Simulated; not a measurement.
# YN: response to strain

Aim: deform YN (equal xy, yz and zx engineering shear strains of -2 %) and compute stress, forces and field gradients with LAPW, PAW and all-electron datasets made for the crystal.

Computed with an electronic-structure code (DFT LDA, scalar-relativistic, unless a step's input says otherwise).

## (1) The starting structure

Symmetry: Fm-3m, No. 225, cubic system. The conventional cell has a = 4.877 Å, b = 4.877 Å, c = 4.877 Å, α = 90.00°, β = 90.00°, γ = 90.00°. Around Y (site symmetry m-3m) lie 6 N at 2.44 Å. N (site symmetry m-3m) has 6 Y at 2.44 Å as nearest neighbours.

As a file:

```
CELL_PARAMETERS angstrom
0.00000 2.43850 2.43850
2.43850 0.00000 2.43850
2.43850 2.43850 0.00000
ATOMIC_POSITIONS crystal
Y 0.00000 0.00000 0.00000
N 0.50000 0.50000 0.50000
```

Atoms are numbered in the order of the input: Y1, N2.

## (2) The deformed structure

Space group Fm-3m before, R-3m after.

## (3) LAPW, all electrons

Contents of input.yaml:

```yaml
crystal:
  lattice:
    - [-0.04877, 2.414115, 2.414115]
    - [2.414115, -0.04877, 2.414115]
    - [2.414115, 2.414115, -0.04877]
  atoms:
    - { symbol: "Y", position: [0.0, 0.0, 0.0] }
    - { symbol: "N", position: [0.5, 0.5, 0.5] }
kpoints:
  mp_grid: { grid: [11, 11, 11] }
  band_path:
    path:
      - [0.0, 0.0, 0.0]
      - [0.5, 0.5, 0.5]
      - [0.2551801333, 0.5, 0.7448198667]
      - [-0.2551801333, 0.2551801333, 0.5]
      - [0.0, 0.0, 0.5]
      - [0.0, 0.0, 0.0]
      - [-0.3775900666, 0.0, 0.3775900666]
      - [0.0, 0.3775900666, 0.6224099334]
      - [0.0, 0.5, 0.5]
    npoints: 5
scf:
  occupations: { method: fermi_dirac, width: 0.03 }
hamiltonian:
  xc: lda
  pseudopotentials: { kind: all_electron, lapw: { basis_error: 0.001 } }
output:
  forces: true
  stress: true
  eigenvalues: true
```

Run with:

```console
$ dft run input.yaml --threads 1 --pin off --max-ram 3072MiB --backend cpu --events-out ev --progress --plain --runs-dir out
```

The program printed (excerpt; [...] marks lines left out):

```text
LAPW: plane waves up to 8.012 Å⁻¹, error target 1.0e-3 eV per atom; small_component_spin mean_spin; N in spheres of 1.130 Å, 7 of its electrons in bands, Dirac shells []; Y in spheres of 1.308 Å, 29 of its electrons in bands, Dirac shells []
[...]
Pseudopotentials: kind: all_electron
Pseudopotential: Y, LAPW, valence charge 29, Koelling and Harmon's equation, gaussian nucleus
Pseudopotential: N, LAPW, valence charge 7, Koelling and Harmon's equation, gaussian nucleus
Functional definition: SPW92
[...]
Crystal: 2 atoms, lattice volume = 28.991 Å³
Basis set: ecut = 244.585207157455 eV, 259 PW (Γ), exchange–correlation at level 2
Bands: 22, of which v1, the nominal top of the filled ones, is band 18 counted from 1 (17 counted from 0)
Symmetry: 12 space group operations
Space group: R-3m (ITA 166), of the structure as read, at distance tolerance 3.1e-5 Å
k-points: 146 of 1331
[...]
SCF iter   1: F=—  HF=-93502.558424 eV  |F-HF|=—  |Δ(HF+E_count)|=         —  Δρ=1.09e-1  dr2=5.10e0  ethr=1.42e-2  ⟨swp⟩=2.0  Hψ=21478  notcnv=0
[...]
the basis was enlarged: its passes take 128.0 KiB over the memory plan, 1 of 1 planned eigensolver slots
[...]
SCF iter   9: F=-93500.164492 eV  HF=-93500.164492 eV  |F-HF|=2.04e-10  |Δ(HF+E_count)|=   5.86e-8  Δρ=6.71e-7  dr2=5.91e-11  ethr=4.91e-10  ⟨swp⟩=2.1  Hψ=9793  notcnv=0
[...]
NSCF: frozen V_eff on 41 k-points
SCF converged after 9 iterations
Free energy (F): -93500.164492 eV
[...]
E sigma→0 (E₀):  -93500.164418 eV
Entropy (-TS):   -0.000148 eV (-0.074 meV/atom)
Fermi energy:    13.504947 eV
[...]
--- Forces (eV/Å), atoms counted from 1 ---
  atom   1  Y      0.00000000    -0.00000000    -0.00000000
  atom   2  N     -0.00000000    -0.00000000    -0.00000000
[...]
--- Stress (GPa, compression-positive) ---
       -5.934993       2.431167       2.431167
        2.431167      -5.934993       2.431167
        2.431167       2.431167      -5.934993
  P = ⅓ Tr σ = -5.9350 GPa (-59.350 kbar)
--- Band table (eV; the first three rows and the last of 146) ---
  k-point 0: bands = ["-357.9487", "-346.4825", "-264.8830", "-264.8793", "-264.8793", "-130.1379", "-130.1355", "-130.1355", "-130.1267", "-130.1267", "-27.1605", "-6.8506", "-6.8506", "-6.8304", "0.7381", "13.4022", "13.4022", "13.5253", "16.3723", "16.3723", "16.7280", "17.7122"]
[...]
```

It took 24 s on 1 thread of Arm Neoverse V1, shared host; peak memory 0.43 GiB.

This run gives: pressure -5.93 GPa; no gap.

## (4) Frozen-core PAW

Contents of input.yaml:

```yaml
crystal:
  lattice:
    - [-0.04877, 2.414115, 2.414115]
    - [2.414115, -0.04877, 2.414115]
    - [2.414115, 2.414115, -0.04877]
  atoms:
    - { symbol: "Y", position: [0.0, 0.0, 0.0] }
    - { symbol: "N", position: [0.5, 0.5, 0.5] }
kpoints:
  mp_grid: { grid: [11, 11, 11] }
scf:
  occupations: { method: fermi_dirac, width: 0.03 }
hamiltonian:
  xc: lda
  pseudopotentials: { kind: paw }
output:
  forces: true
  stress: true
  eigenvalues: true
  efg: { contact_densities: true }
```

Run with:

```console
$ dft run input.yaml --threads 1 --pin off --max-ram 3072MiB --backend cpu --events-out ev --progress --plain --runs-dir out
```

The program printed (excerpt; [...] marks lines left out):

```text
Y: output.efg is read without spin–orbit coupling, which moves field gradients at and beside such atoms by some per cent and up to a factor of two; PAW files take it under magnetization.noncollinear and magnetization.spin_orbit
[...]
Pseudopotentials: kind: paw
Pseudopotential: Y, paw, valence charge 11, recommended cutoff 420 eV (normal)
Pseudopotential: N, paw, valence charge 5, recommended cutoff 420 eV (normal)
[... 1 set-up line as earlier in the session ...]
[...]
Crystal: 2 atoms, lattice volume = 28.991 Å³
Basis set: ecut = 420 eV, 543 PW (Γ)
Bands: 12, of which v1, the nominal top of the filled ones, is band 8 counted from 1 (7 counted from 0)
[... 2 set-up lines as earlier in the session ...]
k-points: 146 of 1331
[...]
Fermi energy:    11.809362 eV
[...]
--- Forces (eV/Å), atoms counted from 1 ---
  atom   1  Y     -0.00000000    -0.00000000    -0.00000000
  atom   2  N      0.00000000     0.00000000     0.00000000
[...]
--- Stress (GPa, compression-positive) ---
       -5.978129       2.433005       2.433005
        2.433005      -5.978129       2.433005
        2.433005       2.433005      -5.978129
  P = ⅓ Tr σ = -5.9781 GPa (-59.781 kbar)
--- PAW observables at the nuclei: V_zz in 10²¹ V/m², potentials from the cell's mean, atoms counted from 1 ---
  atom   1  Y  V_zz =    +1.070709   η = 0.0000   by run symmetry: allowed
            electrostatic potential = -5719.934134 V   contact ρ = 441925.724261 e/Å³
  atom   2  N  V_zz =    -0.163188   η = 0.0000   by run symmetry: allowed
            electrostatic potential = -520.550767 V   contact ρ = 1391.958499 e/Å³
--- Band table (eV; the first three rows and the last of 146) ---
  k-point 0: bands = ["-28.8585", "-8.5507", "-8.5507", "-8.5307", "-0.9613", "11.7056", "11.7056", "11.8283", "14.6768", "14.6768", "15.0320", "16.0125"]
[...]
```

Wall time 3.7 s (1 thread of Arm Neoverse V1, shared host); peak memory 0.36 GiB.

Read from it: pressure -5.98 GPa; Vzz Y1 1.07 (η = 0.00), N2 -0.16 (η = 0.00) (10²¹ V/m²).

## (5) All-electron PAW on datasets made for the crystal

input.yaml: that of step 4 with these lines changed.

```diff
@@ -14,3 +14,3 @@
   xc: lda
-  pseudopotentials: { kind: paw }
+  pseudopotentials: { kind: all_electron, datasets: crystal }
 output:
```

Run with:

```console
$ dft run input.yaml --threads 1 --pin off --max-ram 3072MiB --backend cpu --events-out ev --progress --plain --runs-dir out
```

The program printed (excerpt; [...] marks lines left out):

```text
[...]
Y: output.efg is read without spin–orbit coupling, which moves field gradients at and beside such atoms by some per cent and up to a factor of two; PAW files take it under magnetization.noncollinear and magnetization.spin_orbit
[...]
[... 1 set-up line as earlier in the session ...]
Pseudopotential: Y, paw, valence charge 11, recommended cutoff 280 eV (normal), Koelling and Harmon's equation, gaussian nucleus
Pseudopotential: N, paw, valence charge 5, recommended cutoff 280 eV (normal), Koelling and Harmon's equation, gaussian nucleus
[... 1 set-up line as earlier in the session ...]
[...]
Crystal: 2 atoms, lattice volume = 28.991 Å³
Basis set: ecut = 280 eV, 319 PW (Γ)
Bands: 12, of which v1, the nominal top of the filled ones, is band 8 counted from 1 (7 counted from 0)
[... 2 set-up lines as earlier in the session ...]
k-points: 146 of 1331
[...]
--- Forces (eV/Å), atoms counted from 1 ---
  atom   1  Y      0.00000000     0.00000000    -0.00000000
  atom   2  N     -0.00000000    -0.00000000     0.00000000
[...]
--- Stress (GPa, compression-positive) ---
       -5.935379       2.431192       2.431192
        2.431192      -5.935379       2.431192
        2.431192       2.431192      -5.935379
  P = ⅓ Tr σ = -5.9354 GPa (-59.354 kbar)
--- PAW observables at the nuclei: V_zz in 10²¹ V/m², potentials from the cell's mean, atoms counted from 1 ---
  atom   1  Y  V_zz =    +1.079563   η = 0.0000   by run symmetry: allowed
            electrostatic potential = -5715.732192 V   contact ρ = 441985.862712 e/Å³
  atom   2  N  V_zz =    -0.156753   η = 0.0000   by run symmetry: allowed
            electrostatic potential = -518.512165 V   contact ρ = 1392.214414 e/Å³
--- Band table (eV; the first three rows and the last of 146) ---
  k-point 0: bands = ["-27.1605", "-6.8507", "-6.8507", "-6.8304", "0.7381", "13.4021", "13.4021", "13.5252", "16.3723", "16.3723"]
[...]
```

Wall time 9.5 s (1 thread of Arm Neoverse V1, shared host); peak memory 0.45 GiB.

Result: pressure -5.94 GPa; Vzz Y1 1.08 (η = 0.00), N2 -0.16 (η = 0.00) (10²¹ V/m²).

## (6) Stress and forces compared

Stress (GPa, compression positive):

```csv
method,xx,yy,zz,yz,xz,xy
LAPW,-5.93,-5.93,-5.93,2.43,2.43,2.43
PAW,-5.98,-5.98,-5.98,2.43,2.43,2.43
crystal datasets,-5.94,-5.94,-5.94,2.43,2.43,2.43
```

```
          method  pressure (GPa)  Vzz Y1 (10²¹ V/m²)  Vzz N2 (10²¹ V/m²)  SCF cycles, all passes
            LAPW           -5.93                   –                   –                       9
             PAW           -5.98                1.07               -0.16                       6
crystal datasets           -5.94                1.08               -0.16                       9
```

## (7) Summary of results

| quantity | value |
| --- | --- |
| pressure | LAPW -5.93, PAW -5.98, crystal datasets -5.94 GPa |
| largest shear or deviatoric stress (LAPW) | 2.43 GPa |

In words: The largest part of the stress beyond the pressure is 2.43 GPa in size; the atoms are carried along and not relaxed. No run of the undeformed cell stands beside it, so the pressure holds what the given cell had before the change. PAW: stress within 0.04 GPa of LAPW. Crystal datasets: stress within 0.01 GPa of LAPW.
